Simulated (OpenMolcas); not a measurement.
# Ta²⁺ among point charges: CASSCF and CASPT2 levels and susceptibility

Aim: the splitting of the states of Ta²⁺ in the field of 6 point charges, its lowest levels with spin-orbit coupling and its magnetic susceptibility.

The numbers are computed with OpenMolcas 26.06 (state-averaged CASSCF and CASPT2, spin-orbit coupling by RASSI with atomic mean-field integrals), except any that are marked as measured or tabulated.

**1. Starting point**

* Species: Ta²⁺ (tantalum, Z = 73, 71 electrons)
* Basis: ANO-RCC-VDZP [7s6p4d2f1g], 68 functions
* Scalar Hamiltonian: DKH2, point nucleus
* Inactive shells: 1s 2s 2p 3s 3p 3d 4s 4p 4d 4f 5s 5p
* Active space: 3 electrons in 5 orbitals (5d)
* Some configurations of this space: 5d³
* Orbitals: optimised for each spin and parity, averaged over all roots

Outer shells as boxes (Hund's rule):

5d3
```
5d [↑ ][↑ ][↑ ][  ][  ]
```

The ion sits among 6 point charges of -0.85 e arranged as an octahedron (Oh), 2.07 Å from the ion.

Each step is its own input file, run in one work folder so that later steps find the files of earlier ones. Labels, J, g values, rates, χT and fits are worked out afterwards by a script from the matrices that RASSI stores. The input lists half of the charges; inversion (Group=XYZ) makes the rest.

**2. One- and two-electron integrals**

The input, a.inp:

```
&GATEWAY
Coord
1

Ta 0.0 0.0 0.0
Basis=ANO-RCC-VDZP
Group=XYZ
NoMove
AngMom=0.0 0.0 0.0
AMFI
XField
3 Angstrom 0
2.070000 0.000000 0.000000 -0.850000
0.000000 2.070000 0.000000 -0.850000
0.000000 0.000000 2.070000 -0.850000
&SEWARD
```

Launch:

```bash
OMP_NUM_THREADS=1 MOLCAS_MEM=1689 MOLCAS_PROJECT=a pymolcas a.inp > a.log
```

The log of the run:

```text
Basis set label: TA.ANO-RCC...7S6P4D2F1G.

      Electronic valence basis set:
      ------------------
      Associated Effective Charge  73.000000 au
      Associated Actual Charge     73.000000 au
      Nuclear Model: Point charge

      Shell  nPrim  nBasis  Cartesian Spherical Contaminant
         s      24       7        X
         p      21       6        X
         d      15       4                 X
         f      11       2                 X
         g       4       1                 X
                  Relativistic Douglas-Kroll-Hess integrals:
                    - DKH order of Hamiltonian: 2
                    - DKH order of Properties : 0
                  Atomic mean-field integrals
```

**3. Reference wave functions, quartets of even parity, 10 roots**

The input, a.inp:

```
&RASSCF
FileOrb=start.orb
Symmetry=1
Spin=4
nActEl=3 0 0
Inactive=15 19
Ras2=5 0
CIRoot=10 10 1
SDav=10
CIMx=300
Iter=120 100
PrWF=0.3
OrbListing=Nothing
MaxOrb=0
>>> COPY $Project.JobIph JOB001
```

Launch:

```bash
OMP_NUM_THREADS=1 MOLCAS_MEM=1689 MOLCAS_PROJECT=a pymolcas a.inp > a.log
```

start.orb holds the contracted functions of the basis, ordered by shell, or the orbitals of the step before.

The log of the run, shortened:

```text
[...]
      Number of active orbitals                  5
[...]
      Spin quantum number                      1.5
[...]
      Active orbitals                            5   0
[...]
      Number of CSFs                            10
      Number of root(s) required                10
[...]
      Convergence after 10 iterations
[...]
      Natural orbitals and occupation numbers for root  1
      sym 1:   1.000000   1.000000  -0.000000   1.000000  -0.000000
      Natural orbitals and occupation numbers for root  2
      sym 1:   1.000000   0.564555   0.435445   0.435445   0.564555
      Natural orbitals and occupation numbers for root  3
      sym 1:   1.000000   0.190898   0.809102   0.809102   0.190898
::    RASSCF root number  1 Total energy: -15591.84020065
::    RASSCF root number  2 Total energy: -15591.78957386
::    RASSCF root number  3 Total energy: -15591.78957386
[...]
::    RASSCF root number  7 Total energy: -15591.76354952
::    RASSCF root number  8 Total energy: -15591.72105294
::    RASSCF root number  9 Total energy: -15591.72105294
::    RASSCF root number 10 Total energy: -15591.72105294
```

**4. CASSCF: doublets of even parity, 40 roots**

The input, a.inp:

```
&RASSCF
FileOrb=start.orb
Symmetry=1
Spin=2
nActEl=3 0 0
Inactive=15 19
Ras2=5 0
CIRoot=40 40 1
SDav=40
CIMx=300
Iter=120 100
PrWF=0.3
OrbListing=Nothing
MaxOrb=0
>>> COPY $Project.JobIph JOB002
```

Launch:

```bash
OMP_NUM_THREADS=1 MOLCAS_MEM=1689 MOLCAS_PROJECT=a pymolcas a.inp > a.log
```

The log of the run, shortened:

```text
[...]
      Number of active orbitals                  5
[...]
      Spin quantum number                      0.5
[...]
      Active orbitals                            5   0
[...]
      Number of CSFs                            40
      Number of root(s) required                40
[...]
      Convergence after  9 iterations
[...]
      Natural orbitals and occupation numbers for root  1
      sym 1:   1.001441   0.034429   0.007659   0.992804   0.963668
      Natural orbitals and occupation numbers for root  2
      sym 1:   0.970501   0.007659   0.034429   0.979138   1.008274
      Natural orbitals and occupation numbers for root  3
      sym 1:   0.980165   0.013103   0.015812   0.988071   1.002849
::    RASSCF root number  1 Total energy: -15591.78748563
::    RASSCF root number  2 Total energy: -15591.78748563
::    RASSCF root number  3 Total energy: -15591.78481656
[...]
::    RASSCF root number 27 Total energy: -15591.68331911
::    RASSCF root number 28 Total energy: -15591.67427384
::    RASSCF root number 29 Total energy: -15591.67427384
::    RASSCF root number 30 Total energy: -15591.67427384
```

**5. State interaction with spin-orbit coupling**

The input, a.inp:

```
&RASSI
NrOfJobIphs=2 10 40
1 2 3 4 5 6 7 8 9 10
1 2 3 4 5 6 7 8 9 10 11 12 13 14 15 16 17 18 19 20 21 22 23 24 25 26 27
28 29 30 31 32 33 34 35 36 37 38 39 40
IphNames
JOB001
JOB002
EJob
SpinOrbit
DIPRint=1.0
SOCoupling=1000.0
Subsets=2
Property=9
'ANGMOM' 1 'ANGMOM' 2 'ANGMOM' 3 'MLTPL  1' 1 'MLTPL  1' 2 'MLTPL  1' 3
'AMFI' 1 'AMFI' 2 'AMFI' 3
SOProperty=3
'ANGMOM' 1 'ANGMOM' 2 'ANGMOM' 3
```

Launch:

```bash
OMP_NUM_THREADS=1 MOLCAS_MEM=1689 MOLCAS_PROJECT=a pymolcas a.inp > a.log
```

The log of the run:

```text
SPIN-FREE ENERGIES:
  (Shifted by EMIN (a.u.) =     -15591.8402006541)

 SF State       Relative EMIN(au)   Rel lowest level(eV)    D:o, cm**(-1)      L_eff

     1             0.0000000000        0.0000000000              0.0000         3.0
     2             0.0506267932        1.3776252248          11111.2968         3.0
     3             0.0506267932        1.3776252248          11111.2968         3.0
     4             0.0506267932        1.3776252248          11111.2968         3.0
    11             0.0527150242        1.4344488833          11569.6105         3.9
    12             0.0527150242        1.4344488833          11569.6105         3.9
    13             0.0553840960        1.5070780293          12155.4041         4.0
    14             0.0553840960        1.5070780293          12155.4041         4.0
    15             0.0553840960        1.5070780293          12155.4041         4.0
     5             0.0766511322        2.0857835649          16822.9790         2.4
     6             0.0766511322        2.0857835649          16822.9790         2.4
     7             0.0766511322        2.0857835649          16822.9790         2.4
    16             0.0772394831        2.1017934075          16952.1071         3.6
    17             0.0772394831        2.1017934075          16952.1071         3.6
    18             0.0772394831        2.1017934075          16952.1071         3.6
    19             0.0947929307        2.5794470494          20804.6435         4.0
    20             0.1045756388        2.8456480998          22951.6998         4.4
    21             0.1045756388        2.8456480998          22951.6998         4.4
    22             0.1045756388        2.8456480998          22951.6998         4.4
    23             0.1057267586        2.8769716657          23204.3414         4.1
    24             0.1057267586        2.8769716657          23204.3414         4.1
    25             0.1057267586        2.8769716657          23204.3414         4.1
    26             0.1115193824        3.0345969875          24475.6753         3.8
    27             0.1115193824        3.0345969875          24475.6753         3.8
    10             0.1191477176        3.2421745638          26149.9014         1.9
     8             0.1191477176        3.2421745638          26149.9014         1.9
     9             0.1191477176        3.2421745638          26149.9014         1.9
    28             0.1251238489        3.4047933801          27461.5106         3.5
    29             0.1251238489        3.4047933801          27461.5106         3.5
    30             0.1251238489        3.4047933801          27461.5106         3.5
    31             0.1455118873        3.9595801689          31936.1678         2.7
    32             0.1455118873        3.9595801689          31936.1678         2.7
    33             0.1455118873        3.9595801689          31936.1678         2.7
    34             0.1516579913        4.1268241798          33285.0817         3.0
    35             0.1568815468        4.2689643651          34431.5197         4.7
    36             0.1568815468        4.2689643651          34431.5197         4.7
    37             0.1568815468        4.2689643651          34431.5197         4.7
    38             0.1659268130        4.5150985964          36416.7261         3.5
    39             0.1659268130        4.5150985964          36416.7261         3.5
    40             0.1659268130        4.5150985964          36416.7261         3.5
Eigenvalues of complex Hamiltonian:
   -----------------------------------
  (Shifted by EMIN (a.u.) =     -15591.8402006541)

 SO State       Relative EMIN(au)   Rel lowest level(eV)    D:o, cm**(-1)     J-value

     1            -0.0054191999        0.0000000000              0.0000         2.3
     2            -0.0054191999        0.0000000000              0.0000         2.3
     3            -0.0054191999        0.0000000000              0.0000         2.3
     4            -0.0054191999        0.0000000000              0.0000         2.3
     5             0.0360075451        1.1272791578           9092.1196         2.7
     6             0.0360075451        1.1272791581           9092.1196         2.6
     7             0.0360075451        1.1272791578           9092.1196         2.7
     8             0.0360075451        1.1272791581           9092.1196         2.6
     9             0.0444560398        1.3571744109          10946.3498         2.4
    10             0.0444560398        1.3571744109          10946.3498         2.4
    11             0.0458669765        1.3955679549          11256.0147         3.2
    12             0.0458669765        1.3955679549          11256.0147         3.2
    13             0.0458669765        1.3955679556          11256.0147         2.9
    14             0.0458669765        1.3955679556          11256.0147         2.9
    15             0.0459118387        1.3967887183          11265.8608         2.9
    16             0.0459118387        1.3967887183          11265.8608         2.9
    17             0.0477491493        1.4467844847          11669.1038         2.9
    18             0.0477491493        1.4467844851          11669.1038         2.7
    19             0.0477491493        1.4467844847          11669.1038         2.9
    20             0.0477491493        1.4467844851          11669.1038         2.7
    21             0.0570840300        1.7007995316          13717.8734         2.7
    22             0.0570840300        1.7007995316          13717.8734         2.7
    23             0.0570840301        1.7007995327          13717.8734         2.6
    24             0.0570840301        1.7007995327          13717.8734         2.6
    25             0.0579556231        1.7245167858          13909.1659         2.7
    26             0.0579556231        1.7245167858          13909.1659         2.7
    27             0.0661726132        1.9481124787          15712.5868         2.5
    28             0.0661726132        1.9481124787          15712.5868         2.5
    29             0.0719595537        2.1055831513          16982.6734         2.9
    30             0.0719595537        2.1055831513          16982.6734         2.9
    31             0.0719595537        2.1055831521          16982.6734         2.9
    32             0.0719595537        2.1055831521          16982.6734         2.9
    33             0.0756548651        2.2061376961          17793.7005         2.7
    34             0.0756548651        2.2061376961          17793.7005         2.7
    35             0.0818097335        2.3736201972          19144.5380         2.5
    36             0.0818097334        2.3736201969          19144.5380         2.8
    37             0.0818097335        2.3736201972          19144.5380         2.5
    38             0.0818097334        2.3736201969          19144.5380         2.8
    39             0.0846428275        2.4507126132          19766.3303         3.1
    40             0.0846428275        2.4507126142          19766.3303         3.0
    41             0.0846428275        2.4507126132          19766.3303         3.1
Weights of the five most important spin-orbit-free states for each spin-orbit state.

 SO State  Total energy (au)           Spin-free states, spin, and weights
 -------------------------------------------------------------------------------------------------------
    1        -0.005419       1 1.5  0.9099    4 1.5  0.0267    3 1.5  0.0186   16 0.5  0.0141    2 1.5  0.0134
    2        -0.005419       1 1.5  0.9099    2 1.5  0.0267    3 1.5  0.0200    4 1.5  0.0120   17 0.5  0.0111
    3        -0.005419       1 1.5  0.9099    3 1.5  0.0273    2 1.5  0.0183    4 1.5  0.0131   18 0.5  0.0108
    4        -0.005419       1 1.5  0.9099    4 1.5  0.0265    2 1.5  0.0198   16 0.5  0.0138    3 1.5  0.0124
    5         0.036008      11 0.5  0.3234    4 1.5  0.2314    2 1.5  0.1653    3 1.5  0.0711    7 1.5  0.0287
    6         0.036008      12 0.5  0.3234    3 1.5  0.2407    2 1.5  0.1468    4 1.5  0.0802   16 0.5  0.0277
    7         0.036008      11 0.5  0.3234    4 1.5  0.2316    2 1.5  0.1650    3 1.5  0.0712    7 1.5  0.0287
    8         0.036008      12 0.5  0.3234    3 1.5  0.2408    2 1.5  0.1466    4 1.5  0.0805   16 0.5  0.0277
    9         0.044456       3 1.5  0.3092    2 1.5  0.3092    4 1.5  0.3092    5 1.5  0.0142    6 1.5  0.0142
   10         0.044456       3 1.5  0.3092    2 1.5  0.3092    4 1.5  0.3092    5 1.5  0.0142    6 1.5  0.0142
   11         0.045867      15 0.5  0.4750   14 0.5  0.1337   13 0.5  0.1098   11 0.5  0.0890    6 1.5  0.0371
   12         0.045867      15 0.5  0.4750   14 0.5  0.1336   13 0.5  0.1099   11 0.5  0.0890    6 1.5  0.0371
```

These steps took 12 s in all on 1 thread, shared host.

States without spin-orbit coupling:

```csv
state,degeneracy,E (cm-1),free-ion L (%)
4A2,1,0,F (100)
4T2,3,11111,F (100)
2E,2,11570,G (63)
2T1,3,12155,G (42)
4T1,3,16823,F (64)
2T2,3,16952,D (46)
2A1,1,20805,G (100)
2T2,3,22952,G (59)
2T1,3,23204,H (53)
2E,2,24476,D (50)
4T1,3,26150,P (64)
2T1,3,27462,H (39)
2T2,3,31936,F (52)
2A2,1,33285,F (100)
2T1,3,34432,H (69)
2T2,3,36417,F (30)
2E,2,38910,D (58)
2T1,3,41099,F (73)
2E,2,53284,D (74)
2T2,3,54153,D (84)
```

With spin-orbit coupling:

| E (cm-1) | Degeneracy | Label | 2S+1 | g |
| --- | --- | --- | --- | --- |
| 0.0 | 4 | Γ8 | 4 |  |
| 9092 | 4 | Γ8 | 4 |  |
| 10946 | 2 | Γ7 | 4 | 1.84 1.84 1.84 |
| 11256 | 4 | Γ8 | 2 |  |
| 11266 | 2 | Γ6 | 4 | 1.58 1.58 1.58 |
| 11669 | 4 | Γ8 | 4 |  |
| 13718 | 4 | Γ8 | 2 |  |
| 13909 | 2 | Γ6 | 2 | 0.97 0.97 0.97 |
| 15713 | 2 | Γ7 | 4 | 0.36 0.36 0.36 |
| 16983 | 4 | Γ8 | 4 |  |
| 17794 | 2 | Γ6 | 4 | 3.37 3.37 3.37 |
| 19145 | 4 | Γ8 | 4 |  |
| 19766 | 4 | Γ8 | 2 |  |
| 20240 | 2 | Γ7 | 2 | 1.66 1.66 1.66 |
| 22023 | 2 | Γ6 | 2 | 2.26 2.26 2.26 |
| 22930 | 4 | Γ8 | 2 |  |
| 23569 | 2 | Γ7 | 2 | 0.06 0.06 0.06 |
| 23624 | 2 | Γ6 | 2 | 0.33 0.33 0.33 |
| 23819 | 4 | Γ8 | 2 |  |
| 25742 | 4 | Γ8 | 2 |  |
| 26829 | 2 | Γ6 | 2 | 2.55 2.55 2.55 |
| 27294 | 4 | Γ8 | 2 |  |
| 27462 | 2 | Γ7 | 4 | 2.12 2.12 2.12 |
| 28517 | 4 | Γ8 | 4 |  |

Principal g values are given for doublets only; a zero marks a field direction without first-order Zeeman splitting.

Powder χT (cm³ K/mol): 0.97 at 2 K, 0.97 at 5 K, 0.97 at 10 K, 0.97 at 20 K, 0.98 at 50 K, 0.99 at 100 K, 1.00 at 150 K, 1.01 at 200 K, 1.02 at 250 K, 1.02 at 300 K.

A ligand-field fit to the states below 45000 cm-1 gives 10Dq = 11434 cm-1, B = 623 cm-1 and C = 2450 cm-1 (C/B = 3.93), with a deviation of 125 cm-1.

Orbitals of the lowest block (energies include the constant potential of the surroundings):

```csv
shell,space,energy (hartree),mean occupation,⟨r²⟩ (bohr²)
1s,inactive,-2485.1546,2.000,0.000446
2s,inactive,-431.7734,2.000,0.00729
2p,inactive,-379.6793,6.000,0.00601
3s,inactive,-100.6161,2.000,0.0477
3p,inactive,-84.7333,6.000,0.0483
3d,inactive,-65.4715,10.000,0.0404
4s,inactive,-21.1109,2.000,0.238
4p,inactive,-15.7766,6.000,0.270
4d,inactive,-8.6786,10.000,0.318
4f,inactive,-0.7847,14.000,0.494
5s,inactive,-2.4889,2.000,1.41
5p,inactive,-1.0765,6.000,1.91
5d,RAS2,,3.000,5.29
```

(Continued in part 2 of 2.)
